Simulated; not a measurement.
# SnAu: tests of the settings

Aim, for SnAu: test the k-point mesh shifted by half a step.

The COD entry's cell or inner coordinates are ideal or old and differ from later refinements, so a difference from it is no clean test against experiment.

Computed with an electronic-structure code (DFT r2SCAN, scalar-relativistic, plane waves, PAW, unless a step's input says otherwise).

2 further runs of the same task are left out: 1 for a known fault of the program, 1 set aside as unsound or not needed. Runs told in other sessions of the task aren't counted.

**1. The system as given**

It takes space group P6_3/mmc (No. 194, hexagonal). Conventional cell: a = 4.314 Å, b = 4.314 Å, c = 5.512 Å, α = 90.00°, β = 90.00°, γ = 120.00°. Sn (site symmetry -6m2) has 6 Au at 2.85 Å in its first shell of neighbours. Au (site symmetry -3m) has 2 Au at 2.76 Å and 6 Sn at 2.85 Å in its first shell of neighbours.

Coordinates:

```xyz
4
Lattice="4.3140 0.0000 0.0000 -2.1570 3.7360 0.0000 0.0000 0.0000 5.5120" Properties=species:S:1:pos:R:3 pbc="T T T"
Sn    0.0000    2.4907    1.3780
Sn    2.1570    1.2453    4.1340
Au    0.0000    0.0000    0.0000
Au    0.0000    0.0000    2.7560
```

The structure comes from the Crystallography Open Database; it is used as listed.

**2. The base input**

Input file input.yaml:

```yaml
crystal:
  lattice:
    - [4.3139984447, 0.0, 0.0]
    - [-2.1569992223, 3.736032245, 0.0]
    - [0.0, 0.0, 5.512]
  atoms:
    - { symbol: Sn, position: [0.3333333333, 0.6666666667, 0.25] }
    - { symbol: Sn, position: [0.6666666667, 0.3333333333, 0.75] }
    - { symbol: Au, position: [0.0, 0.0, 0.0] }
    - { symbol: Au, position: [0.0, 0.0, 0.5] }
basis:
  ecutwfc: 500
kpoints:
  mp_grid: { grid: [12, 12, 8] }
hamiltonian:
  xc: r2scan
scf:
  occupations: { method: gaussian, width: 0.1 }
output:
  forces: true
  stress: true
  eigenvalues: true
  populations: true
```

It was run beforehand and gave: -9601.1953 eV/atom at zero smearing, pressure 3.44 GPa, largest force 0.000 eV/Å, no gap on the mesh, in 6 SCF cycles and 52 s.

**3. K-point mesh shifted by half a step set to 6×6×4**

Changes to input.yaml since step 2:

```diff
@@ -13,3 +13,3 @@
 kpoints:
-  mp_grid: { grid: [12, 12, 8] }
+  mp_grid: { grid: [6, 6, 4], shift: [0.5, 0.5, 0.5] }
 hamiltonian:
@@ -22,2 +22 @@
   eigenvalues: true
-  populations: true
```

Run with:

```
> dft run input.yaml --threads 1 --pin off --max-ram 2560MiB --backend cpu --events-out ev --progress --plain --runs-dir out
```

The program printed, cut to the lines that bear on the results:

```text
Warning: crystal.symmetry: narrowed to the stabiliser of the k-point mesh — unitary ops 24 → 8; excluded 16 operations that carry a point of the 6×6×4 mesh (shift [0.5, 0.5, 0.5]) off the mesh (the run samples exactly the mesh kpoints.mp_grid names, as under crystal.symmetry.detect: [...]
Warning: RAYON_NUM_THREADS=1 ignored (pool sized by the plan → 1); use --threads N
[...]
Pseudopotentials: kind: paw
Pseudopotential: Sn, paw, valence charge 14, recommended cutoff 500 eV (meta_gga), Sn.paw
Pseudopotential: Au, paw, valence charge 19, recommended cutoff 500 eV (meta_gga), Au.paw
Functional definition: r2SCAN
[...]
Crystal: 4 atoms, lattice volume = 88.838 Å³
Basis set: ecut = 500 eV, 2247 PW (Γ), exchange–correlation on 128×128×180 points (64 copies of the dense FFT grid, shifted against one another)
Bands: 40, of which v1, the nominal top of the filled ones, is band 33 counted from 1 (32 counted from 0)
Symmetry: 8 space group operations
k-points: 24 of 144
[...]
SCF iter   1: F=—  HF=-38404.798721 eV  |F-HF|=—  |Δ(HF+E_count)|=         —  Δρ=9.42e-3  dr2=1.00e-1  dr2_τ=2.40e-2  ethr=1.77e-3  ⟨swp⟩=7.4  Hψ=4031  notcnv=0  defer=3
[...]
SCF iter   7: F=-38404.801645 eV  HF=-38404.801645 eV  |F-HF|=1.26e-8  |Δ(HF+E_count)|=   2.70e-7  Δρ=5.63e-6  dr2=3.78e-8  dr2_τ=1.13e-9  ethr=1.52e-10  ⟨swp⟩=10.1  Hψ=4302  notcnv=0
[...]
SCF converged after 7 iterations
Free energy (F): -38404.801645 eV
[...]
E sigma→0 (E₀):  -38404.797251 eV
Entropy (-TS):   -0.008788 eV (-2.197 meV/atom)
Fermi energy:    14.642331 eV
[...]
--- Forces (eV/Å), atoms counted from 1 ---
  atom   1  Sn     0.09146963    -0.05281001     0.00000000
  atom   2  Sn    -0.09146963     0.05281001     0.00000000
  atom   3  Au    -0.00000000     0.00000000    -0.00000000
  atom   4  Au    -0.00000000     0.00000000     0.00000000
[...]
--- Stress (GPa, compression-positive) ---
        2.342350       0.963161       0.000000
        0.963161       3.454512       0.000000
        0.000000       0.000000       4.536343
  P = ⅓ Tr σ = 3.4444 GPa (34.444 kbar)
--- Band table (eV; the first three rows and the last of 24) ---
[...]
```

Wall time 14 s (1 thread of Arm Neoverse V1, shared host); peak memory 0.58 GiB.

Result: -9601.1993 eV/atom at zero smearing, pressure 3.44 GPa, largest force 0.106 eV/Å and no gap on the mesh. The log warns that the mesh lowers the symmetry.

**4. K-point mesh shifted by half a step set to 6×6×6**

Changes to input.yaml since step 3:

```diff
@@ -13,3 +13,3 @@
 kpoints:
-  mp_grid: { grid: [6, 6, 4], shift: [0.5, 0.5, 0.5] }
+  mp_grid: { grid: [6, 6, 6], shift: [0.5, 0.5, 0.5] }
 hamiltonian:
```

Run with:

```
> dft run input.yaml --threads 1 --pin off --max-ram 2560MiB --backend cpu --events-out ev --progress --plain --runs-dir out
```

The program printed, cut to the lines that bear on the results:

```text
Warning: crystal.symmetry: narrowed to the stabiliser of the k-point mesh — unitary ops 24 → 8; excluded 16 operations that carry a point of the 6×6×6 mesh (shift [0.5, 0.5, 0.5]) off the mesh (the run samples exactly the mesh kpoints.mp_grid names, as under crystal.symmetry.detect: [...]
Warning: RAYON_NUM_THREADS=1 ignored (pool sized by the plan → 1); use --threads N
[...]
[... 4 set-up lines as earlier in the session ...]
[...]
Crystal: 4 atoms, lattice volume = 88.838 Å³
Basis set: ecut = 500 eV, 2247 PW (Γ), exchange–correlation on 128×128×180 points (64 copies of the dense FFT grid, shifted against one another)
Bands: 40, of which v1, the nominal top of the filled ones, is band 33 counted from 1 (32 counted from 0)
[... 1 set-up line as earlier in the session ...]
k-points: 36 of 216
[...]
SCF iter   1: F=—  HF=-38404.787636 eV  |F-HF|=—  |Δ(HF+E_count)|=         —  Δρ=9.13e-3  dr2=9.41e-2  dr2_τ=2.38e-2  ethr=1.77e-3  ⟨swp⟩=7.1  Hψ=5920  notcnv=0  defer=9
[...]
SCF iter   7: F=-38404.792728 eV  HF=-38404.792728 eV  |F-HF|=6.07e-9  |Δ(HF+E_count)|=   5.35e-8  Δρ=2.43e-6  dr2=2.57e-9  dr2_τ=2.66e-10  ethr=1.52e-10  ⟨swp⟩=9.8  Hψ=6254  notcnv=0
[...]
SCF converged after 7 iterations
Free energy (F): -38404.792728 eV
[...]
E sigma→0 (E₀):  -38404.789257 eV
Entropy (-TS):   -0.006942 eV (-1.736 meV/atom)
Fermi energy:    14.690512 eV
[...]
--- Forces (eV/Å), atoms counted from 1 ---
  atom   1  Sn     0.02983399    -0.01722466     0.00000000
  atom   2  Sn    -0.02983399     0.01722466     0.00000000
  atom   3  Au    -0.00000000    -0.00000000     0.00000000
  atom   4  Au     0.00000000    -0.00000000     0.00000000
[...]
--- Stress (GPa, compression-positive) ---
        3.073813       0.329150       0.000000
        0.329150       3.453882       0.000000
        0.000000       0.000000       3.939758
  P = ⅓ Tr σ = 3.4892 GPa (34.892 kbar)
--- Band table (eV; the first three rows and the last of 36) ---
[...]
```

It took 19 s on 1 thread of Arm Neoverse V1, shared host; peak memory 0.61 GiB.

This run gives -9601.1973 eV/atom at zero smearing, pressure 3.49 GPa, largest force 0.034 eV/Å and no gap on the mesh. The log warns that the mesh lowers the symmetry.

**5. K-point mesh shifted by half a step set to 12×12×6**

Changes to input.yaml since step 4:

```diff
@@ -13,3 +13,3 @@
 kpoints:
-  mp_grid: { grid: [6, 6, 6], shift: [0.5, 0.5, 0.5] }
+  mp_grid: { grid: [12, 12, 6], shift: [0.5, 0.5, 0.5] }
 hamiltonian:
```

Run with:

```
> dft run input.yaml --threads 1 --pin off --max-ram 2560MiB --backend cpu --events-out ev --progress --plain --runs-dir out
```

The program printed, cut to the lines that bear on the results:

```text
Warning: crystal.symmetry: narrowed to the stabiliser of the k-point mesh — unitary ops 24 → 8; excluded 16 operations that carry a point of the 12×12×6 mesh (shift [0.5, 0.5, 0.5]) off the mesh (the run samples exactly the mesh kpoints.mp_grid names, as under crystal.symmetry.detect: [...]
Warning: RAYON_NUM_THREADS=1 ignored (pool sized by the plan → 1); use --threads N
[...]
[... 4 set-up lines as earlier in the session ...]
[...]
Crystal: 4 atoms, lattice volume = 88.838 Å³
Basis set: ecut = 500 eV, 2247 PW (Γ), exchange–correlation on 128×128×180 points (64 copies of the dense FFT grid, shifted against one another)
Bands: 40, of which v1, the nominal top of the filled ones, is band 33 counted from 1 (32 counted from 0)
[... 1 set-up line as earlier in the session ...]
k-points: 126 of 864
[...]
SCF iter   1: F=—  HF=-38404.776462 eV  |F-HF|=—  |Δ(HF+E_count)|=         —  Δρ=9.12e-3  dr2=9.25e-2  dr2_τ=2.37e-2  ethr=1.77e-3  ⟨swp⟩=7.2  Hψ=20878  notcnv=0  defer=18
[...]
SCF iter   6: F=-38404.781713 eV  HF=-38404.781713 eV  |F-HF|=6.40e-8  |Δ(HF+E_count)|=   2.21e-7  Δρ=9.58e-6  dr2=6.04e-8  dr2_τ=5.82e-9  ethr=1.52e-10  ⟨swp⟩=8.9  Hψ=25945  notcnv=0
[...]
SCF converged after 6 iterations
Free energy (F): -38404.781713 eV
[...]
E sigma→0 (E₀):  -38404.778244 eV
Entropy (-TS):   -0.006938 eV (-1.735 meV/atom)
Fermi energy:    14.660724 eV
[...]
--- Forces (eV/Å), atoms counted from 1 ---
  atom   1  Sn    -0.00900141     0.00519697     0.00000000
  atom   2  Sn     0.00900141    -0.00519697     0.00000000
  atom   3  Au     0.00000000    -0.00000000     0.00000000
  atom   4  Au     0.00000000    -0.00000000     0.00000000
[...]
--- Stress (GPa, compression-positive) ---
        3.103853      -0.152815       0.000000
       -0.152815       2.927398       0.000000
        0.000000       0.000000       4.126124
  P = ⅓ Tr σ = 3.3858 GPa (33.858 kbar)
--- Band table (eV; the first three rows and the last of 126) ---
[...]
```

It took 58 s on 1 thread of Arm Neoverse V1, shared host; peak memory 0.79 GiB.

This run gives -9601.1946 eV/atom at zero smearing, pressure 3.39 GPa, largest force 0.010 eV/Å and no gap on the mesh. The log warns that the mesh lowers the symmetry.

**6. The sweep of the k-point mesh shifted by half a step side by side**

Energies are per atom, extrapolated to zero smearing, and count from the base run (12×12×8 mesh through Γ, Gaussian smearing of 0.1 eV). Pressure is positive in compression.

```tsv
shifted mesh	ΔE (meV/atom)	pressure (GPa)	largest change of a force component (eV/Å)	irreducible points	SCF cycles	CPU time
6×6×4	-3.97	3.44	0.091	24	7	14 s
6×6×6	-1.98	3.49	0.030	36	7	19 s
12×12×6	0.78	3.39	0.009	126	6	58 s
```

Times: CPU seconds on a shared machine, a rough guide.

**7. What came out**

| quantity | value |
| --- | --- |
| largest energy shift, k-point mesh shifted by half a step | -3.97 meV/atom at 6×6×4 |

In words: The densest shifted mesh lands 0.78 meV/atom from the base run. The shift lowers the symmetry that the mesh keeps. Spin-orbit coupling is left out for Au.
